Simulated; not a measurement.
**Al2Cu(110) (I4/mcm bulk, slab 8 Å thick) with one adsorbed N2 per surface cell: what a tunnelling microscope would see**

The task: relax Al2Cu(110) (I4/mcm bulk, slab 8 Å thick) with one adsorbed N2 per surface cell and compute the vacuum tail of its states by energy, as an STM tip samples it, and see how charge moves on adsorption.

Method: DFT PBE+D3(BJ), scalar-relativistic, plane waves, PAW.

**1. Starting point**

It takes space group Cm (No. 8, monoclinic). Conventional cell: a = 8.580 Å, b = 4.877 Å, c = 31.800 Å, α = 90.00°, β = 90.00°, γ = 90.00°. Around Al (site symmetry m) lie 2 Cu at 2.59 Å and 3 Al at 2.71 to 2.90 Å. Al (site symmetry m) has 4 Cu at 2.59 Å and 2 Al at 2.90 Å as nearest neighbours. Around Cu (site symmetry 1) lie 2 Cu at 2.44 Å and 8 Al at 2.59 Å. Al (site symmetry m) has 4 Cu at 2.59 Å and 3 Al at 2.71 to 2.90 Å as nearest neighbours. Only part of the 14 independent sites is listed.

Coordinates:

```
Al Cu N
1.0
     4.87700    0.00000    0.00000
    -2.43850    4.29002    0.00000
     0.00000    0.00000   31.80003
Al Cu N
10 4 2
Cartesian
  0.0000 3.5015 10.0000
  0.0000 0.7885 10.0000
  2.4385 2.1450 11.3565
  0.0000 2.1450 12.9335
  2.4385 3.5015 14.2900
  2.4385 0.7885 14.2900
  0.0000 2.1450 15.6465
  2.4385 2.1450 17.2235
  0.0000 3.5015 18.5800
  0.0000 0.7885 18.5800
  3.6578 0.0000 12.1450
  1.2192 0.0000 12.1450
  1.2192 0.0000 16.4350
  3.6578 0.0000 16.4350
  0.0000 3.5015 20.7000
  0.0000 3.5015 21.8000
```

Slab cut from the bulk at the bulk's listed lattice constants, lower half held.

**2. Relaxing the atoms**

input.yaml reads:

```yaml
crystal:
  lattice:
    - [4.877, 0.0, 0.0]
    - [-2.4385, 4.29001684, 0.0]
    - [0.0, 0.0, 31.8000338087]
  atoms:
    - { symbol: Al, position: [0.4081, 0.8162, 0.3144650745] }
    - { symbol: Al, position: [0.0919, 0.1838, 0.3144650745] }
    - { symbol: Al, position: [0.75, 0.5, 0.3571223723] }
    - { symbol: Cu, position: [0.75, 0.0, 0.3819180987] }
    - { symbol: Cu, position: [0.25, 0.0, 0.3819180987] }
    - { symbol: Al, position: [0.25, 0.5, 0.4067138335] }
    - { symbol: Al, position: [0.9081, 0.8162, 0.449371123] }
    - { symbol: Al, position: [0.5919, 0.1838, 0.449371123] }
    - { symbol: Al, position: [0.25, 0.5, 0.4920284125] }
    - { symbol: Cu, position: [0.25, 0.0, 0.5168241473] }
    - { symbol: Cu, position: [0.75, 0.0, 0.5168241473] }
    - { symbol: Al, position: [0.75, 0.5, 0.5416198737] }
    - { symbol: Al, position: [0.4081, 0.8162, 0.5842771715] }
    - { symbol: Al, position: [0.0919, 0.1838, 0.5842771715] }
    - { symbol: "N", position: [0.4081, 0.8162, 0.6509437673] }
    - { symbol: "N", position: [0.4081, 0.8162, 0.6855349255] }
basis:
  ecutwfc: 420.0
  fft_grid_basis: typed
kpoints:
  mp_grid: { grid: [6, 6, 1] }
hamiltonian:
  xc: pbe
  dispersion: d3bj
scf:
  occupations: { method: gaussian, width: 0.1 }
output:
  forces: true
  eigenvalues: true
efield:
  axis: 3
  dipole_correction: true
  ramp_width: 0.04
relax:
  adjacent_minimum: "off"
  f_tol: 0.04
  max_steps: 40
  constraints: [{ sites: [0, 1, 2, 3, 4, 5] }]
```

Run with:

```bash
$ dft run input.yaml --threads 2 --pin off --max-ram 4423MiB --backend cpu --events-out ev --progress --plain --runs-dir out
```

Standard output:

```text
Warning: RAYON_NUM_THREADS=2 ignored (pool sized by the plan → 2); use --threads N
Engine: dft, x86_64-unknown-linux-gnu
Pseudopotentials: kind: paw
Pseudopotential: Al, paw, valence charge 3, recommended cutoff 420 eV (normal), Al.paw
Pseudopotential: Cu, paw, valence charge 19, recommended cutoff 420 eV (normal), Cu.paw
Pseudopotential: N, paw, valence charge 5, recommended cutoff 420 eV (normal), N.paw
Functional definition: PBE
  parameter kappa = 0.804
  parameter beta = 0.06672455060314922
  exchange = pbe_x(kappa = kappa, mu = beta*pi^2/3)
  correlation = pbe_c(beta = beta)
Crystal: 16 atoms, lattice volume = 665.333 Å³
Basis set: ecut = 420 eV, 12985 PW (Γ), exchange–correlation on 72×72×432 points (8 copies of the dense FFT grid, shifted against one another)
Bands: 74, of which v1, the nominal top of the filled ones, is band 58 counted from 1 (57 counted from 0)
Symmetry: 2 space group operations
Space group: Cm (ITA 8), of the structure as read, at distance tolerance 8.7e-5 Å
k-points: 13 of 36 (time reversal used)
Non-local potential: Al, projectors of the file, l = 0: 2, l = 1: 2, l = 2: 1
Non-local potential: Cu, projectors of the file, l = 0: 3, l = 1: 2, l = 2: 3, l = 3: 1
Non-local potential: N, projectors of the file, l = 0: 2, l = 1: 2, l = 2: 1
PAW form: soft (Blöchl's): semilocal exchange-correlation on the pseudo side does not see the compensation charge
PAW one-centre angular grid: Al, 110 points (default); XC on 64 Gauss nodes
PAW one-centre angular grid: Cu, 590 points (default); XC on 64 Gauss nodes
PAW one-centre angular grid: N, 110 points (default); XC on 64 Gauss nodes
Initial density: superposition of atomic densities (neutral atoms: chi_scale 0, normalization atom), corrected by the library's trained network
Initial wavefunctions: pseudopotential atomic-orbital guess
Functional: x = pbe(κ = 0.804, μ = 0.2195149727645171), c = pbe(β = 0.06672455060314922)
SCF iter   1: F=—  HF=-32647.476285 eV  |F-HF|=—  |Δ(HF+E_count)|=         —  Δρ=6.46e-3  dr2=3.37e0  ethr=1.77e-3  p=-0.219 e·Å  D=-5.95e-2 V/Å  ΔV_dip=1.89 eV  dr2_dipole=1.74e0  V_vac-E_F(+/−)=6.04/4.15 eV  ⟨swp⟩=8.8  Hψ=5108  notcnv=0  defer=12
efield: sawtooth ramp at fractional position 0.9800 (placed from the atoms, in the widest stretch of the axis that holds none; the zero of the levels goes with the place), width 0.0400; the density the first Hamiltonian is built on has a dipole p = -0.219 e·Å; the dipole correction subtracts the counter field D = -5.95e-2 V/Å, which shifts the + side's vacuum level by +1.89 eV against the − side's; the planar-averaged density in the ramp window peaks in size at 1.4e-6 e/Å³
preconditioner: auto → LDOS  [metal: Δε(μ)=0.058 eV  Ē_g=6.978 eV  σ=0.100 eV  W_gap=0.32  n_scr=110 (ndim 8)  ℏωp=13.0 eV  f_vac=0.573  D(μ)=7.05/eV (n_scr^D=14)  β→1.0]
SCF iter   2: F=—  HF=-32647.116150 eV  |F-HF|=—  |Δ(HF+E_count)|=   3.60e-1  Δρ=4.99e-3  dr2=1.62e-1  ethr=1.77e-3  p=0.029 e·Å  D=7.86e-3 V/Å  ΔV_dip=-0.25 eV  dr2_dipole=1.80e-2  V_vac-E_F(+/−)=4.08/4.33 eV  ⟨swp⟩=3.0  Hψ=1795  notcnv=0  defer=107
SCF iter   3: F=—  HF=-32647.205542 eV  |F-HF|=—  |Δ(HF+E_count)|=   8.94e-2  Δρ=1.13e-2  dr2=5.01e-1  ethr=1.40e-4  p=0.034 e·Å  D=9.32e-3 V/Å  ΔV_dip=-0.30 eV  dr2_dipole=9.40e-4  V_vac-E_F(+/−)=4.05/4.35 eV  ⟨swp⟩=2.0  Hψ=1971  notcnv=0  defer=108
SCF iter   4: F=—  HF=-32647.106555 eV  |F-HF|=—  |Δ(HF+E_count)|=   9.90e-2  Δρ=2.81e-3  dr2=3.91e-2  ethr=1.40e-4  p=0.044 e·Å  D=1.19e-2 V/Å  ΔV_dip=-0.38 eV  dr2_dipole=2.44e-3  V_vac-E_F(+/−)=3.97/4.35 eV  ⟨swp⟩=2.0  Hψ=1706  notcnv=0  defer=108
SCF iter   5: F=—  HF=-32647.101001 eV  |F-HF|=—  |Δ(HF+E_count)|=   5.55e-3  Δρ=3.42e-4  dr2=8.54e-4  ethr=3.37e-5  p=0.039 e·Å  D=1.06e-2 V/Å  ΔV_dip=-0.34 eV  dr2_dipole=1.20e-5  V_vac-E_F(+/−)=4.02/4.35 eV  ⟨swp⟩=2.3  Hψ=1572  notcnv=0  defer=106
SCF iter   6: F=—  HF=-32647.100924 eV  |F-HF|=—  |Δ(HF+E_count)|=   7.71e-5  Δρ=2.07e-4  dr2=2.35e-4  ethr=7.36e-7  p=0.038 e·Å  D=1.04e-2 V/Å  ΔV_dip=-0.33 eV  dr2_dipole=1.56e-6  V_vac-E_F(+/−)=4.02/4.35 eV  ⟨swp⟩=2.8  Hψ=1686  notcnv=0  defer=106
SCF iter   7: F=—  HF=-32647.100934 eV  |F-HF|=—  |Δ(HF+E_count)|=   1.01e-5  Δρ=1.70e-4  dr2=1.34e-4  ethr=2.02e-7  p=0.039 e·Å  D=1.06e-2 V/Å  ΔV_dip=-0.34 eV  dr2_dipole=2.23e-6  V_vac-E_F(+/−)=4.02/4.35 eV  ⟨swp⟩=2.0  Hψ=1422  notcnv=0  defer=106
SCF iter   8: F=-32647.100901 eV  HF=-32647.100918 eV  |F-HF|=1.70e-5  |Δ(HF+E_count)|=   1.63e-5  Δρ=2.66e-5  dr2=1.59e-5  ethr=3.45e-8  p=0.039 e·Å  D=1.07e-2 V/Å  ΔV_dip=-0.34 eV  dr2_dipole=5.54e-6  V_vac-E_F(+/−)=4.01/4.35 eV  ⟨swp⟩=17.8  Hψ=5492  notcnv=0
SCF 1 converged in 8 iterations: F = -32647.100901 eV  dr2 = 1.59e-5
relax step   1: F+E_penalty+E_count = -32647.10090055 eV  Δ(F+E_penalty+E_count) = +0.000e0 eV  max|allowed force component| = 2.293e0 eV/Å  Δτ_max = 0.0000 Å  (8 SCF iters, dr2 threshold 4.00e-5 eV, accepted)
[... from here on, the SCF cycles and remarks between the steps are left out ...]
relax step   2: F+E_penalty+E_count = -32647.16757709 eV  Δ(F+E_penalty+E_count) = -6.668e-2 eV  max|allowed force component| = 9.497e-2 eV/Å  Δτ_max = 0.1305 Å  (7 SCF iters, dr2 threshold 1.00e-4 eV, accepted)
relax step   3: F+E_penalty+E_count = -32647.17788668 eV  Δ(F+E_penalty+E_count) = -1.031e-2 eV  max|allowed force component| = 3.669e-1 eV/Å  Δτ_max = 0.1400 Å  (10 SCF iters, accepted)
relax step   4: F+E_penalty+E_count = -32647.18106256 eV  Δ(F+E_penalty+E_count) = -3.176e-3 eV  max|allowed force component| = 8.592e-2 eV/Å  Δτ_max = 0.0893 Å  (6 SCF iters, dr2 threshold 8.41e-6 eV, accepted)
relax step   5: F+E_penalty+E_count = -32647.18294298 eV  Δ(F+E_penalty+E_count) = -1.880e-3 eV  max|allowed force component| = 1.708e-1 eV/Å  Δτ_max = 0.0921 Å  (9 SCF iters, accepted)
relax step   6: F+E_penalty+E_count = -32647.18526867 eV  Δ(F+E_penalty+E_count) = -2.326e-3 eV  max|allowed force component| = 9.411e-2 eV/Å  Δτ_max = 0.1877 Å  (8 SCF iters, dr2 threshold 1.82e-6 eV, accepted)
relax step   7: F+E_penalty+E_count = -32647.18642945 eV  Δ(F+E_penalty+E_count) = -1.161e-3 eV  max|allowed force component| = 5.138e-2 eV/Å  Δτ_max = 0.0589 Å  (6 SCF iters, dr2 threshold 2.69e-6 eV, accepted)
relax step   8: F+E_penalty+E_count = -32647.18676944 eV  Δ(F+E_penalty+E_count) = -3.400e-4 eV  max|allowed force component| = 4.144e-3 eV/Å  Δτ_max = 0.0162 Å  (7 SCF iters, accepted)
SCF converged after 7 iterations
Free energy (F): -32647.186769 eV
Harris-Foulkes:  -32647.186769 eV  (|F-HF|=9.41e-8)
Internal energy: -32647.152712 eV  (E = F + TS)
E sigma→0 (E₀):  -32647.169741 eV
Entropy (-TS):   -0.034058 eV (-2.129 meV/atom)
Fermi energy:    0.713376 eV
Dipole field:    D = 0.006781 V/Å  (p = 0.024931 e·Å, saw-weighted, corrected)
Work function:   Φ+ = 4.1482 eV   Φ− = 4.3639 eV
Levels:          The Fermi level and band energies are counted from a zero that moves with the ramp; work functions are not
--- Per-component energies (eV) ---
  E_band       = -2963.489960
  E_kinetic    = 1672.362235
  E_local      = -168603.399908  (includes V_loc(G=0)·N_el)
  E_nonlocal   = 1735.468808
  E_hartree    = 82488.046053
  E_xc         = -869.782746
  E_vxc        = -896.481901  (∫ρ·V_xc dr)
  E_paw        = -11560.410165  (= ΣΔE_a)
  E_vpaw       = -1848.354177  (= ΣTr[D̂ρ^β])
  E_aug_tail   = 0.001325  (compensation charges beyond the density's cutoff)
  E_efield     = 0.000085  (sawtooth field / dipole correction)
  E_vefield    = 0.850935  (∫n·V_field dr)
  E_ewald      = 62495.080926
  E_disp       = -4.519323  (pairwise vdW)
  E_smearing   = -0.034058  (= −TS)
  E_closure    = 0.000000  (closes the sum)
  Σ components = -32647.186769   (vs F -32647.186769, Δ=0.00e0)
--- Forces (eV/Å), atoms counted from 1 ---
  atom   1  Al     0.00000000     0.14085562     0.05934618
  atom   2  Al     0.00000000    -0.09385599     0.07769613
  atom   3  Al     0.00000000    -0.02889341     0.01309933
  atom   4  Cu    -0.04716022    -0.01041562     0.06258598
  atom   5  Cu     0.04716022    -0.01041562     0.06258598
  atom   6  Al     0.00000000    -0.00035388    -0.27046623
  atom   7  Al     0.00000000     0.00008419     0.00091277
  atom   8  Al     0.00000000     0.00008839     0.00065200
  atom   9  Al     0.00000000     0.00053521     0.00127835
  atom  10  Cu     0.00069750    -0.00049502    -0.00353482
  atom  11  Cu    -0.00069750    -0.00049502    -0.00353482
  atom  12  Al     0.00000000     0.00053020    -0.00220343
  atom  13  Al     0.00000000     0.00175092     0.00414414
  atom  14  Al     0.00000000    -0.00044629    -0.00137186
  atom  15  N      0.00000000     0.00284188     0.00082499
  atom  16  N      0.00000000    -0.00131867    -0.00209906
  max |Σ_I F_I| component: 8.43e-5 eV/Å
--- Band table (eV; the first three rows and the last of 13) ---
  k-point 0: bands = ["-113.1798", "-113.1711", "-113.0610", "-113.0523", "-70.5651", "-70.5496", "-70.5429", "-70.5406", "-70.5384", "-70.4568", "-70.4397", "-70.4293", "-70.4260", "-70.4259", "-70.4186", "-70.3377", "-23.5600", "-10.8971", "-9.9439", "-9.0092", "-7.4160", "-7.2026", "-7.1943", "-6.6356", "-5.4953", "-4.7346", "-4.6716", "-4.5544", "-4.5260", "-4.4920", "-4.3947", "-4.2551", "-3.8880", "-3.6642", "-3.6559", "-3.4781", "-3.4547", "-3.2774", "-3.2367", "-3.0967", "-2.9656", "-2.6768", "-2.6619", "-2.5473", "-2.5399", "-2.2432", "-2.1727", "-2.0301", "-2.0230", "-1.4191", "-1.3226", "-1.2124", "-0.9012", "-0.7447", "-0.3532", "-0.3453", "-0.2477", "0.0082", "0.0321", "0.3653", "1.0731", "1.1724", "1.5016", "1.5639", "1.7880", "1.8559", "2.0465", "2.4150", "2.7720", "2.8919", "3.1521", "3.2338", "3.5634", "3.6697"]
[... 3 lines left out ...]
--- Relaxed structure (8 steps of the walk, 8 accepted, 0 SCFs on fresh bases) ---
  F+E_penalty+E_count = -32647.18676944 eV   max|allowed force component| = 4.144e-3 eV/Å
  atoms:
    - { symbol: Al, position: [0.4081, 0.8162, 0.3144650745] }
    - { symbol: Al, position: [0.0919, 0.1838, 0.3144650745] }
    - { symbol: Al, position: [0.7500000000000001, 0.5, 0.3571223723] }
    - { symbol: Cu, position: [0.7500000000000001, 0.0, 0.3819180987] }
    - { symbol: Cu, position: [0.25, 0.0, 0.3819180987] }
    - { symbol: Al, position: [0.25, 0.5, 0.4067138335] }
    - { symbol: Al, position: [0.9057440300054963, 0.8114880600109927, 0.44737381532507353] }
    - { symbol: Al, position: [0.5918120135652148, 0.18362402713042977, 0.44766513790851564] }
    - { symbol: Al, position: [0.24595026411551577, 0.49190052823103153, 0.4908855391021964] }
    - { symbol: Cu, position: [0.24798243353890817, -0.005682325471054475, 0.5135368891904077] }
    - { symbol: Cu, position: [0.7463352409900375, -0.005682325471054475, 0.5135368891904077] }
    - { symbol: Al, position: [0.7482568833709414, 0.4965137667418827, 0.539292990766089] }
    - { symbol: Al, position: [0.39869031933960564, 0.7973806386792113, 0.5793698982384095] }
    - { symbol: Al, position: [0.08745768680703105, 0.1749153736140621, 0.5787511019691426] }
    - { symbol: N, position: [0.44483236208242133, 0.8896647241648427, 0.6424373445735423] }
    - { symbol: N, position: [0.4640913064813768, 0.9281826129627536, 0.6773158712187489] }
```

Run time: 3.2 min. Hardware: 2 threads of Intel Xeon Platinum 8488C (Sapphire Rapids), shared host; peak memory 1.3 GiB.

The steps of the relaxation:

| step | energy from step 1 (eV/cell) | largest force component (eV/Å) |
| --- | --- | --- |
| 1 | 0.0000 | 2.2928 |
| 2 | -0.0667 | 0.0950 |
| 3 | -0.0770 | 0.3669 |
| 4 | -0.0802 | 0.0859 |
| 5 | -0.0820 | 0.1708 |
| 6 | -0.0844 | 0.0941 |
| 7 | -0.0855 | 0.0514 |
| 8 | -0.0859 | 0.0041 |

Step 1 is the start.

A dipole layer in the vacuum cancels the field that periodic copies would set up if the slab's two faces differ.

Atoms 1, 2, 3, 4, 5, 6, counted from 1, stay fixed.

This gives work function 4.15 eV (top face), 4.36 eV (bottom face); dipole along +c 0.025 e·Å per cell.

(Continued in part 2 of 4.)
